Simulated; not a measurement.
# C3H6AlCl2N: one molecule under many settings

Aim: run C3H6AlCl2N under a spread of inputs, and see what each costs and gives.

Program: an electronic-structure code, Gaussian basis. Level of theory: the settings change from run to run. These are calculated values, not measurements.

## Step 1: The molecule

An earlier PBE0-D4 in a triple-zeta def2 set relaxation fixed the geometry.

SMILES `CC#[N+][Al-]([CH3])([Cl])[Cl]`, 13 atoms, charge 0, spin multiplicity 1.

Atoms are counted from 1 here; the program's logs count them from 0.

Bond lengths: C1–C2 1.440 Å, C1–H8 1.091 Å, C1–H9 1.091 Å, C1–H10 1.091 Å, C2–N3 1.142 Å, N3–Al4 2.004 Å, Al4–C5 1.942 Å, Al4–Cl6 2.131 Å, Al4–Cl7 2.131 Å, C5–H11 1.094 Å, C5–H12 1.094 Å, C5–H13 1.094 Å. Angles: C2–C1–H8 109.7°, C2–C1–H9 109.4°, C2–C1–H10 109.4°, H8–C1–H9 109.4°, H8–C1–H10 109.4°, H9–C1–H10 109.4°, C1–C2–N3 179.5°, C2–N3–Al4 176.3°, N3–Al4–C5 104.9°, N3–Al4–Cl6 98.7°, N3–Al4–Cl7 98.7°, C5–Al4–Cl6 117.8°, C5–Al4–Cl7 117.8°, Cl6–Al4–Cl7 114.0°, Al4–C5–H11 110.6°, Al4–C5–H12 111.7°, Al4–C5–H13 111.7°, H11–C5–H12 107.2° and more.

## Step 2: BLYP/6-31G

This run has charge -1, multiplicity 2.

Input file in.yaml:

```yaml
crystal:
  periodic: [false, false, false]
  atoms:
    - {symbol: C, position_ang: [1.238420, -0.124107, 2.712376]}
    - {symbol: C, position_ang: [0.673083, 0.120532, 1.410834]}
    - {symbol: N, position_ang: [0.226535, 0.323874, 0.379437]}
    - {symbol: Al, position_ang: [-0.529098, 0.806861, -1.412852]}
    - {symbol: C, position_ang: [-1.137422, -0.874759, -2.169581]}
    - {symbol: Cl, position_ang: [-2.007164, 2.202572, -0.772740]}
    - {symbol: Cl, position_ang: [1.205807, 1.709429, -2.260149]}
    - {symbol: H, position_ang: [1.197992, -1.191063, 2.936848]}
    - {symbol: H, position_ang: [2.277007, 0.210653, 2.725320]}
    - {symbol: H, position_ang: [0.670621, 0.426968, 3.463913]}
    - {symbol: H, position_ang: [-1.568275, -0.716572, -3.162608]}
    - {symbol: H, position_ang: [-1.911082, -1.340661, -1.552115]}
    - {symbol: H, position_ang: [-0.316025, -1.588327, -2.283783]}
basis:
  gaussian: {orbitals: 6-31G}
total_charge: -1
magnetization: {spin_polarized: true, initial_magnetization: 1}
hamiltonian: {xc: {name: BLYP}}
output: {forces: true}
```

Run with:

```console
dft run in.yaml --threads 4 --pin off --events-out ev --progress --plain --max-ram 11315MiB
```

The log of the run:

```text
Functional definition: BLYP
  name "BLYP"
  cite "Becke, Phys. Rev. A 38, 3098 (1988) doi:10.1103/PhysRevA.38.3098"
  cite "Lee, Yang & Parr, Phys. Rev. B 37, 785 (1988) doi:10.1103/PhysRevB.37.785"
  parameter beta = 0.0042
  parameter a = 0.04918
  parameter b = 0.132
  parameter c = 0.2533
  parameter d = 0.349
  exchange = b88_x(beta = beta)
  correlation = lyp_c(a = a, b = b, c = c, d = d)
1123 factors; integrals over basis functions are off by at most 1.9e-4 eV
mean field evaluation 1: about -36326.9403 eV, gradient 4.7e1 eV
mean field evaluation 2: about -36300.1821 eV, gradient 8.0e1 eV
mean field evaluation 4: about -36337.8452 eV, gradient 6.2e0 eV
mean field evaluation 8: about -36338.0989 eV, gradient 3.7e-1 eV
mean field evaluation 16: about -36338.0848 eV, gradient 9.2e-4 eV
mean field evaluation 32: about -36337.9879 eV, gradient 2.0e0 eV
mean field evaluation 64: about -36338.0393 eV, gradient 1.5e-1 eV
mean field -36338.08482566 eV, -1335.3999865046 hartree, gradient 2.5e-6 eV, S^2 0.751226; 8 other end points of the search recorded, 0 dependent functions left out
the calculation of the forces begins
reference -36338.08528154 eV, -1335.4000032578 hartree; 40, 39 occupied and 47, 48 virtual orbitals, 1123 factors
Total energy: -36338.08528154 eV, -1335.4000032578 hartree
Atom 0 at     1.238420    -0.124107     2.712376 Å, force    -0.650938     0.581719    -1.570900 eV/Å
Atom 1 at     0.673083     0.120532     1.410834 Å, force     3.809421    -1.189813     8.700514 eV/Å
Atom 2 at     0.226535     0.323874     0.379437 Å, force    -4.377174     1.755765   -10.042589 eV/Å
Atom 3 at    -0.529098     0.806861    -1.412852 Å, force     0.757137    -2.025212     2.306503 eV/Å
Atom 4 at    -1.137422    -0.874759    -2.169581 Å, force    -0.253013    -0.095733    -0.518759 eV/Å
Atom 5 at    -2.007164     2.202572    -0.772740 Å, force    -2.016357     1.567128     0.480719 eV/Å
Atom 6 at     1.205807     1.709429    -2.260149 Å, force     1.989770     0.952455    -1.374482 eV/Å
Atom 7 at     1.197992    -1.191063     2.936848 Å, force     0.350879    -1.331473     1.144255 eV/Å
Atom 8 at     2.277007     0.210653     2.725320 Å, force     0.758981     0.036605     0.323724 eV/Å
Atom 9 at     0.670621     0.426968     3.463913 Å, force    -0.220533     0.163520     0.731017 eV/Å
Atom 10 at    -1.568275    -0.716572    -3.162608 Å, force    -0.231941    -0.097887    -0.471014 eV/Å
Atom 11 at    -1.911082    -1.340661    -1.552115 Å, force    -0.218544    -0.118613     0.264898 eV/Å
Atom 12 at    -0.316025    -1.588327    -2.283783 Å, force     0.302312    -0.198459     0.026113 eV/Å
Dipole moment:     0.099953    -0.502232     0.389399 e Å
```

Run time: 5.5 s. Hardware: 4 threads of Arm Neoverse V2, shared host.

Largest force 11.095 eV/Å, ⟨S²⟩ 0.751.

## Step 3: PBE/6-31G

in.yaml, as its differences from that of step 2:

```diff
@@ -18,5 +18,3 @@
   gaussian: {orbitals: 6-31G}
-total_charge: -1
-magnetization: {spin_polarized: true, initial_magnetization: 1}
-hamiltonian: {xc: {name: BLYP}}
+hamiltonian: {xc: {name: PBE}}
 output: {forces: true}
```

Launched as before.

The log of the run:

```text
Functional definition: PBE
  name "PBE"
  cite "Perdew, Burke & Ernzerhof, Phys. Rev. Lett. 77, 3865 (1996) doi:10.1103/PhysRevLett.77.3865"
  parent pbe
  parameter kappa = 0.804
  parameter beta = 0.06672455060314922
  exchange = pbe_x(kappa = kappa, mu = beta*pi^2/3)
  correlation = pbe_c(beta = beta)
1123 factors; integrals over basis functions are off by at most 1.9e-4 eV
mean field evaluation 1: about -36308.4187 eV, gradient 7.4e1 eV
mean field evaluation 2: about -36282.7326 eV, gradient 1.2e2 eV
mean field evaluation 4: about -36321.2646 eV, gradient 7.7e0 eV
mean field evaluation 8: about -36321.4031 eV, gradient 2.0e-1 eV
mean field -36321.40319221 eV, -1334.7869477825 hartree, gradient 7.0e-5 eV, S^2 0.000000; 0 other end points of the search recorded, 0 dependent functions left out
the calculation of the forces begins
reference -36321.40323762 eV, -1334.7869494512 hartree; 39, 39 occupied and 48, 48 virtual orbitals, 1123 factors
Total energy: -36321.40323762 eV, -1334.7869494512 hartree
Atom 0 at     1.238420    -0.124107     2.712376 Å, force    -0.086068     0.033446    -0.197245 eV/Å
Atom 1 at     0.673083     0.120532     1.410834 Å, force     1.405873    -0.664509     3.255997 eV/Å
Atom 2 at     0.226535     0.323874     0.379437 Å, force    -1.470311     0.684083    -3.401131 eV/Å
Atom 3 at    -0.529098     0.806861    -1.412852 Å, force    -0.193515    -1.307226     0.016140 eV/Å
Atom 4 at    -1.137422    -0.874759    -2.169581 Å, force    -0.014972    -0.039531    -0.019780 eV/Å
Atom 5 at    -2.007164     2.202572    -0.772740 Å, force    -1.081694     1.017557     0.466025 eV/Å
Atom 6 at     1.205807     1.709429    -2.260149 Å, force     1.266958     0.656919    -0.621158 eV/Å
Atom 7 at     1.197992    -1.191063     2.936848 Å, force     0.036802    -0.350119     0.182626 eV/Å
Atom 8 at     2.277007     0.210653     2.725320 Å, force     0.369225     0.084179     0.116070 eV/Å
Atom 9 at     0.670621     0.426968     3.463913 Å, force    -0.126143     0.150952     0.343638 eV/Å
Atom 10 at    -1.568275    -0.716572    -3.162608 Å, force    -0.141537     0.068302    -0.331144 eV/Å
Atom 11 at    -1.911082    -1.340661    -1.552115 Å, force    -0.256836    -0.124442     0.221025 eV/Å
Atom 12 at    -0.316025    -1.588327    -2.283783 Å, force     0.292218    -0.209611    -0.031064 eV/Å
Dipole moment:     0.604232    -1.025884     1.644737 e Å
```

Wall time 1.2 s (4 threads of Arm Neoverse V2, shared host).

Largest force 3.768 eV/Å, dipole 9.75 D.

## Step 4: SPW92/cc-pVTZ

Options: a grid of angular degree 11.

in.yaml, as its differences from that of step 3:

```diff
@@ -17,4 +17,4 @@
 basis:
-  gaussian: {orbitals: 6-31G}
-hamiltonian: {xc: {name: PBE}}
+  gaussian: {orbitals: cc-pVTZ, final_grid: {core_spheres: 5, valence_spheres: 4, degree: 11}}
+hamiltonian: {xc: {name: SPW92}}
 output: {forces: true}
```

The command is unchanged.

The log of the run:

```text
Functional definition: SPW92
  name "SPW92"
  cite "Dirac, Proc. Camb. Phil. Soc. 26, 376 (1930) doi:10.1017/S0305004100016108"
  cite "Slater, Phys. Rev. 81, 385 (1951) doi:10.1103/PhysRev.81.385"
  cite "Perdew & Wang, Phys. Rev. B 45, 13244 (1992) doi:10.1103/PhysRevB.45.13244"
  exchange = slater_x
  correlation = pw_c
1846 factors; their error is unknown
mean field evaluation 1: about -36178.5492 eV, gradient 9.3e1 eV
mean field evaluation 2: about -36148.2073 eV, gradient 1.3e2 eV
mean field evaluation 4: about -36196.2790 eV, gradient 1.8e1 eV
mean field evaluation 8: about -36196.9687 eV, gradient 1.2e-1 eV
mean field evaluation 16: about -36196.8818 eV, gradient 4.3e-3 eV
mean field -36196.88178835 eV, -1330.2108705941 hartree, gradient 3.7e-5 eV, S^2 0.000000; 0 other end points of the search recorded, 0 dependent functions left out
the calculation of the forces begins
reference -36196.88181732 eV, -1330.2108716589 hartree; 39, 39 occupied and 267, 267 virtual orbitals, 1846 factors
Total energy: -36196.88181732 eV, -1330.2108716589 hartree
Atom 0 at     1.238420    -0.124107     2.712376 Å, force    -0.347134     0.105890    -0.758689 eV/Å
Atom 1 at     0.673083     0.120532     1.410834 Å, force     0.560280    -0.228423     1.285891 eV/Å
Atom 2 at     0.226535     0.323874     0.379437 Å, force    -0.448935     0.288893    -1.064409 eV/Å
Atom 3 at    -0.529098     0.806861    -1.412852 Å, force     0.014425    -0.136421     0.079366 eV/Å
Atom 4 at    -1.137422    -0.874759    -2.169581 Å, force     0.085996     0.175679     0.127728 eV/Å
Atom 5 at    -2.007164     2.202572    -0.772740 Å, force     0.039307    -0.010140     0.020765 eV/Å
Atom 6 at     1.205807     1.709429    -2.260149 Å, force    -0.011617    -0.007613     0.041335 eV/Å
Atom 7 at     1.197992    -1.191063     2.936848 Å, force     0.007221    -0.378170     0.112019 eV/Å
Atom 8 at     2.277007     0.210653     2.725320 Å, force     0.327158     0.124987    -0.002697 eV/Å
Atom 9 at     0.670621     0.426968     3.463913 Å, force    -0.178742     0.179041     0.221788 eV/Å
Atom 10 at    -1.568275    -0.716572    -3.162608 Å, force    -0.082651     0.094659    -0.218719 eV/Å
Atom 11 at    -1.911082    -1.340661    -1.552115 Å, force    -0.132017    -0.080489     0.143943 eV/Å
Atom 12 at    -0.316025    -1.588327    -2.283783 Å, force     0.166710    -0.127893     0.011679 eV/Å
Dipole moment:     0.621176    -0.827871     1.615863 e Å
```

Run time: 1.6 s. Hardware: 4 threads of Arm Neoverse V2, shared host; peak memory 0.49 GiB.

Largest force 1.421 eV/Å, dipole 9.22 D.

## Step 5: SPW92/def2-mTZVP

Options: high accuracy.

in.yaml, as its differences from that of step 4:

```diff
@@ -17,4 +17,5 @@
 basis:
-  gaussian: {orbitals: cc-pVTZ, final_grid: {core_spheres: 5, valence_spheres: 4, degree: 11}}
+  gaussian: {orbitals: def2-mTZVP}
 hamiltonian: {xc: {name: SPW92}}
+accuracy: high
 output: {forces: true}
```

Launched as before.

The log of the run:

```text
Functional definition: SPW92
  name "SPW92"
  cite "Dirac, Proc. Camb. Phil. Soc. 26, 376 (1930) doi:10.1017/S0305004100016108"
  cite "Slater, Phys. Rev. 81, 385 (1951) doi:10.1103/PhysRev.81.385"
  cite "Perdew & Wang, Phys. Rev. B 45, 13244 (1992) doi:10.1103/PhysRevB.45.13244"
  exchange = slater_x
  correlation = pw_c
3220 factors; integrals over basis functions are off by at most 1.3e-7 eV
mean field evaluation 1: about -36176.8908 eV, gradient 9.3e1 eV
mean field evaluation 2: about -36147.7063 eV, gradient 1.3e2 eV
mean field evaluation 4: about -36194.9967 eV, gradient 1.8e1 eV
mean field evaluation 8: about -36195.6700 eV, gradient 4.1e-1 eV
mean field evaluation 16: about -36195.6704 eV, gradient 3.9e-5 eV
mean field -36195.67042630 eV, -1330.1663538600 hartree, gradient 5.6e-8 eV, S^2 0.000000; 0 other end points of the search recorded, 0 dependent functions left out
the calculation of the forces begins
reference -36195.67043104 eV, -1330.1663540340 hartree; 39, 39 occupied and 121, 121 virtual orbitals, 3220 factors
Total energy: -36195.67043104 eV, -1330.1663540340 hartree
Atom 0 at     1.238420    -0.124107     2.712376 Å, force    -0.360446     0.149610    -0.827900 eV/Å
Atom 1 at     0.673083     0.120532     1.410834 Å, force     0.693401    -0.318883     1.603082 eV/Å
Atom 2 at     0.226535     0.323874     0.379437 Å, force    -0.600366     0.329197    -1.405538 eV/Å
Atom 3 at    -0.529098     0.806861    -1.412852 Å, force     0.009139    -0.179709     0.080090 eV/Å
Atom 4 at    -1.137422    -0.874759    -2.169581 Å, force     0.159054     0.391740     0.212986 eV/Å
Atom 5 at    -2.007164     2.202572    -0.772740 Å, force     0.035969    -0.020928     0.014556 eV/Å
Atom 6 at     1.205807     1.709429    -2.260149 Å, force    -0.016338    -0.013000     0.038864 eV/Å
Atom 7 at     1.197992    -1.191063     2.936848 Å, force     0.009352    -0.317261     0.113313 eV/Å
Atom 8 at     2.277007     0.210653     2.725320 Å, force     0.322126     0.089602     0.050172 eV/Å
Atom 9 at     0.670621     0.426968     3.463913 Å, force    -0.144668     0.152525     0.264663 eV/Å
Atom 10 at    -1.568275    -0.716572    -3.162608 Å, force    -0.110965     0.038780    -0.254610 eV/Å
Atom 11 at    -1.911082    -1.340661    -1.552115 Å, force    -0.207008    -0.118391     0.151168 eV/Å
Atom 12 at    -0.316025    -1.588327    -2.283783 Å, force     0.210751    -0.183283    -0.040846 eV/Å
Dipole moment:     0.623806    -0.868221     1.634664 e Å
```

Wall time 4.8 s (4 threads of Arm Neoverse V2, shared host); peak memory 0.61 GiB.

Largest force 1.775 eV/Å, dipole 9.38 D.

(Continued in part 2 of 2.)
